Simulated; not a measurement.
# Mg: response to strain

Aim: deform Mg (zz strain of -1 %) and compute stress, forces and field gradients with LAPW, PAW and all-electron datasets made for the crystal.

Method: DFT PBEsol, scalar-relativistic.

### 1 Starting point

The structure is cubic, space group Im-3m (No. 229). The conventional cell has a = 2.953 Å, b = 2.953 Å, c = 2.953 Å, α = 90.00°, β = 90.00°, γ = 90.00°. Around Mg (site symmetry m-3m) lie 8 Mg at 2.56 Å.

As a file:

```
Mg
1.0
    -1.47650    1.47650    1.47650
     1.47650   -1.47650    1.47650
     1.47650    1.47650   -1.47650
Mg
1
Direct
  0.00000 0.00000 0.00000
```

### 2 The deformed structure

Space group Im-3m before, I4/mmm after.

### 3 LAPW, all electrons

input.yaml

```yaml
crystal:
  lattice:
    - [-1.4765, 1.4765, 1.461735]
    - [1.4765, -1.4765, 1.461735]
    - [1.4765, 1.4765, -1.461735]
  atoms:
    - { symbol: Mg, position: [0.0, 0.0, 0.0] }
kpoints:
  mp_grid: { grid: [16, 16, 16] }
  band_path:
    path:
      - [0.0, 0.0, 0.0]
      - [0.0, 0.0, 0.5]
      - [-0.5, 0.5, 0.5]
      - [0.0, 0.0, 0.0]
      - [0.495025, 0.495025, -0.495025]
      - [-0.495025, 0.504975, 0.495025]
      - [-0.5, 0.5, 0.5]
      - [0.0, 0.0, 0.5]
      - [0.25, 0.25, 0.25]
    npoints: 5
scf:
  occupations: { method: fermi_dirac, width: 0.05 }
hamiltonian:
  xc: pbesol
  pseudopotentials: { kind: all_electron, lapw: { basis_error: 0.00025 } }
output:
  forces: true
  stress: true
  eigenvalues: true
```

Started as:

```
$ dft run input.yaml --threads 1 --pin off --max-ram 3072MiB --backend cpu --events-out ev --progress --plain --runs-dir out
```

The program printed (excerpt; [...] marks lines left out):

```text
LAPW: plane waves up to 7.937 Å⁻¹, error target 2.5e-4 eV per atom; small_component_spin mean_spin; Mg in spheres of 1.274 Å, 10 of its electrons in bands, Dirac shells []
[...]
Pseudopotentials: kind: all_electron
Pseudopotential: Mg, LAPW, valence charge 10, Koelling and Harmon's equation, gaussian nucleus
Functional definition: PBEsol
[...]
Crystal: 1 atoms, lattice volume = 12.747 Å³
Basis set: ecut = 240.0090538153486 eV, 87 PW (Γ), exchange–correlation at level 2
Bands: 9, of which v1, the nominal top of the filled ones, is band 5 counted from 1 (4 counted from 0)
Symmetry: 16 space group operations
Space group: I4/mmm (ITA 139), of the structure as read, at distance tolerance 2.3e-5 Å
k-points: 349 of 4096
[...]
SCF iter   1: F=—  HF=-5438.448244 eV  |F-HF|=—  |Δ(HF+E_count)|=         —  Δρ=1.47e-2  dr2=1.72e-2  ethr=1.72e-4  ⟨swp⟩=3.3  Hψ=25147  notcnv=0
[...]
SCF iter   5: F=-5438.429866 eV  HF=-5438.429866 eV  |F-HF|=2.76e-9  |Δ(HF+E_count)|=   3.40e-7  Δρ=1.98e-6  dr2=2.39e-10  ethr=4.47e-10  ⟨swp⟩=2.2  Hψ=7972  notcnv=0  defer=1
[...]
NSCF: frozen V_eff on 41 k-points
SCF converged after 5 iterations
Free energy (F): -5438.429866 eV
[...]
E sigma→0 (E₀):  -5438.428722 eV
Entropy (-TS):   -0.002287 eV (-2.287 meV/atom)
Fermi energy:    11.502878 eV
[...]
--- Forces (eV/Å), atoms counted from 1 ---
  atom   1  Mg     0.00000000     0.00000000     0.00000000
[...]
--- Stress (GPa, compression-positive) ---
       62.115703       0.000000       0.000000
        0.000000      62.115703       0.000000
        0.000000       0.000000      62.840441
  P = ⅓ Tr σ = 62.3573 GPa (623.573 kbar)
--- Band table (eV; the first three rows and the last of 349) ---
  k-point 0: bands = ["-63.7703", "-30.5724", "-30.5724", "-30.5716", "1.6311", "28.7950", "29.0915", "29.0915", "31.6287"]
[...]
```

Wall time 13 s (1 thread of Arm Neoverse V1, shared host); peak memory 0.34 GiB.

In short: pressure 62.36 GPa; no gap.

### 4 PAW on the default files

input.yaml

```yaml
crystal:
  lattice:
    - [-1.4765, 1.4765, 1.461735]
    - [1.4765, -1.4765, 1.461735]
    - [1.4765, 1.4765, -1.461735]
  atoms:
    - { symbol: Mg, position: [0.0, 0.0, 0.0] }
kpoints:
  mp_grid: { grid: [16, 16, 16] }
scf:
  occupations: { method: fermi_dirac, width: 0.05 }
hamiltonian:
  xc: pbesol
  pseudopotentials: { kind: paw }
output:
  forces: true
  stress: true
  eigenvalues: true
  efg: { contact_densities: true }
  write_density: true
  write_potential: true
  elf: true
  volumetric_format: npy
```

Started as:

```
$ dft run input.yaml --threads 1 --pin off --max-ram 3072MiB --backend cpu --events-out ev --progress --plain --runs-dir out
```

The program printed (excerpt; [...] marks lines left out):

```text
[...]
Pseudopotentials: kind: paw
Pseudopotential: Mg, paw, valence charge 10, recommended cutoff 420 eV (normal)
Functional definition: PBEsol
[...]
Crystal: 1 atoms, lattice volume = 12.747 Å³
Basis set: ecut = 420 eV, 249 PW (Γ), exchange–correlation on 36×36×36 points (8 copies of the dense FFT grid, shifted against one another)
Bands: 9, of which v1, the nominal top of the filled ones, is band 5 counted from 1 (4 counted from 0)
Symmetry: 16 space group operations
Space group: I4/mmm (ITA 139), of the structure as read, at distance tolerance 2.3e-5 Å
k-points: 349 of 4096
[...]
SCF iter   1: F=—  HF=-1910.834094 eV  |F-HF|=—  |Δ(HF+E_count)|=         —  Δρ=3.31e-3  dr2=4.22e-4  ethr=1.77e-3  ⟨swp⟩=5.2  Hψ=21709  notcnv=0
[...]
SCF iter   6: F=-1910.833327 eV  HF=-1910.833327 eV  |F-HF|=2.27e-13  |Δ(HF+E_count)|=  1.90e-10  Δρ=6.91e-8  dr2=2.04e-13  ethr=1.16e-12  ⟨swp⟩=3.9  Hψ=13381  notcnv=0
[...]
SCF converged after 6 iterations
Free energy (F): -1910.833327 eV
[...]
E sigma→0 (E₀):  -1910.832182 eV
Entropy (-TS):   -0.002291 eV (-2.291 meV/atom)
Fermi energy:    11.975292 eV
[...]
--- Forces (eV/Å), atoms counted from 1 ---
  atom   1  Mg     0.00000000     0.00000000     0.00000000
[...]
--- Stress (GPa, compression-positive) ---
       62.119070       0.000000       0.000000
        0.000000      62.119070      -0.000000
       -0.000000      -0.000000      62.841267
  P = ⅓ Tr σ = 62.3598 GPa (623.598 kbar)
--- PAW observables at the nuclei: V_zz in 10²¹ V/m², potentials from the cell's mean, atoms counted from 1 ---
  atom   1  Mg V_zz =    -0.057965   η = 0.0000   by run symmetry: allowed
            electrostatic potential = -1105.598534 V   contact ρ = 7768.258956 e/Å³
--- Band table (eV; the first three rows and the last of 349) ---
  k-point 0: bands = ["-63.2490", "-30.0417", "-30.0417", "-30.0408", "2.1022", "29.3040", "29.6012", "29.6012", "32.1286"]
[...]
```

Wall time 4.2 s (1 thread of Arm Neoverse V1, shared host); peak memory 0.31 GiB.

Read from it: pressure 62.36 GPa; no gap; Vzz Mg -0.06 (η = 0.00) (10²¹ V/m²).

The fields are shown in the conventional cell of this run's space group, carried over from its grid by interpolation.

Density in a lattice plane of the grid's cell (edges 2.95 and 2.92 Å, at 0.000 of the third edge), which holds Mg.

Ten even steps from ' ' (0.19 e/Å³) to '@' (31.38 e/Å³):
```
%%**++::..                              ..::++**
++==--..                                  ..--==
::....                                      ....
                                                
                                                
                                                
                                                
                                                
                                                
                                                
                                                
                                                
                                                
                                                
                                                
                                                
::....                                      ....
++==--..                                  ..--==
%%**++::..                              ..::++**
@@%%**--..                              ..--**%%
```
Columns run along the first of these edges and rows up along the second, over one cell in 24 and 20 even steps from the bottom left corner. Atoms in the plane (fractional): Mg at (0.00, 0.00).

ELF in the same plane.

Ten even steps from '0' (0.08) to '9' (0.66):
```
234553001468986410035543
445542002479997420024554
555421002689998620012455
433210024789998742001233
111001246899999864200011
000012468999999986421000
112346789999999998764321
556678999999999999987665
888899999999999999999888
999999999999999999999999
888899999999999999999888
556678999999999999987665
112346789999999998764321
000012468999999986421000
111000246899999864210011
433210024789998742001233
555421002689998620012455
445542002479997420024554
234553001468986410035543
123553101368986310135532
```
Columns run along the first of these edges and rows up along the second, over one cell in 24 and 20 even steps from the bottom left corner. Atoms in the plane (fractional): Mg at (0.00, 0.00).

Both are smooth fields of the valence electrons: close to the nuclei they are not physical.

Maxima of ELF outside the ion cores: 0.66 between the atoms, 1.6 Å from Mg.

### 5 All-electron PAW on datasets made for the crystal

Edit input.yaml of step 4 so:

```diff
@@ -13,3 +13,3 @@
   xc: pbesol
-  pseudopotentials: { kind: paw }
+  pseudopotentials: { kind: all_electron, datasets: crystal }
 output:
@@ -19,5 +19 @@
   efg: { contact_densities: true }
-  write_density: true
-  write_potential: true
-  elf: true
-  volumetric_format: npy
```

Started as:

```
$ dft run input.yaml --threads 1 --pin off --max-ram 3072MiB --backend cpu --events-out ev --progress --plain --runs-dir out
```

The program printed (excerpt; [...] marks lines left out):

```text
[...]
Pseudopotentials: kind: all_electron
Pseudopotential: Mg, paw, valence charge 10, recommended cutoff 160 eV (normal), Koelling and Harmon's equation, gaussian nucleus
Functional definition: PBEsol
[...]
Crystal: 1 atoms, lattice volume = 12.747 Å³
Basis set: ecut = 160 eV, 55 PW (Γ), exchange–correlation on 24×24×24 points (8 copies of the dense FFT grid, shifted against one another)
Bands: 5, of which v1, the nominal top of the filled ones, is band 1 counted from 1 (0 counted from 0)
Symmetry: 16 space group operations
Space group: I4/mmm (ITA 139), of the structure as read, at distance tolerance 2.3e-5 Å
k-points: 349 of 4096
[...]
SCF iter   1: F=—  HF=-5438.425230 eV  |F-HF|=—  |Δ(HF+E_count)|=         —  Δρ=2.18e-2  dr2=5.92e-2  ethr=2.89e-3  ⟨swp⟩=3.1  Hψ=11003  notcnv=0
[...]
Fermi energy:    11.502912 eV
[...]
  The terms above E_closure are by the made datasets' own strengths, without shells solved beside the bands.
--- Forces (eV/Å), atoms counted from 1 ---
  atom   1  Mg    -0.00000000     0.00000000     0.00000000
[...]
--- Stress (GPa, compression-positive) ---
       62.116143      -0.000000      -0.000000
       -0.000000      62.116143      -0.000000
       -0.000000      -0.000000      62.840907
  P = ⅓ Tr σ = 62.3577 GPa (623.577 kbar)
  It holds what live shells' own plane waves past their cutoff add
--- PAW observables at the nuclei: V_zz in 10²¹ V/m², potentials from the cell's mean, atoms counted from 1 ---
  atom   1  Mg V_zz =    -0.060400   η = 0.0000   by run symmetry: allowed
            electrostatic potential = -1104.469254 V   contact ρ = 7772.490687 e/Å³
--- Band table (eV; the first three rows and the last of 349) ---
  k-point 0: bands = ["1.6312", "28.7953", "29.0918"]
[...]
```

Wall time 4.8 s (1 thread of Arm Neoverse V1, shared host); peak memory 0.28 GiB.

In short: pressure 62.36 GPa; no gap; Vzz Mg -0.06 (η = 0.00) (10²¹ V/m²).

### 6 Stress and forces compared

Stress (GPa, compression positive):

```csv
method,xx,yy,zz,yz,xz,xy
LAPW,62.12,62.12,62.84,0.00,0.00,0.00
PAW,62.12,62.12,62.84,0.00,0.00,0.00
crystal datasets,62.12,62.12,62.84,0.00,0.00,0.00
```

| method | pressure (GPa) | Vzz Mg (10²¹ V/m²) | SCF cycles, all passes |
| --- | --- | --- | --- |
| LAPW | 62.36 | – | 5 |
| PAW | 62.36 | -0.06 | 6 |
| crystal datasets | 62.36 | -0.06 | 6 |

### 7 Outcome

| quantity | value |
| --- | --- |
| pressure | LAPW 62.36, PAW 62.36, crystal datasets 62.36 GPa |
| largest shear or deviatoric stress (LAPW) | 0.48 GPa |

What this shows: The largest part of the stress beyond the pressure is 0.48 GPa in size, in the zz component. No run of the undeformed cell stands beside it, so the pressure holds what the given cell had before the change. PAW: stress within 0.01 GPa of LAPW. Crystal datasets: stress within 0.01 GPa of LAPW.
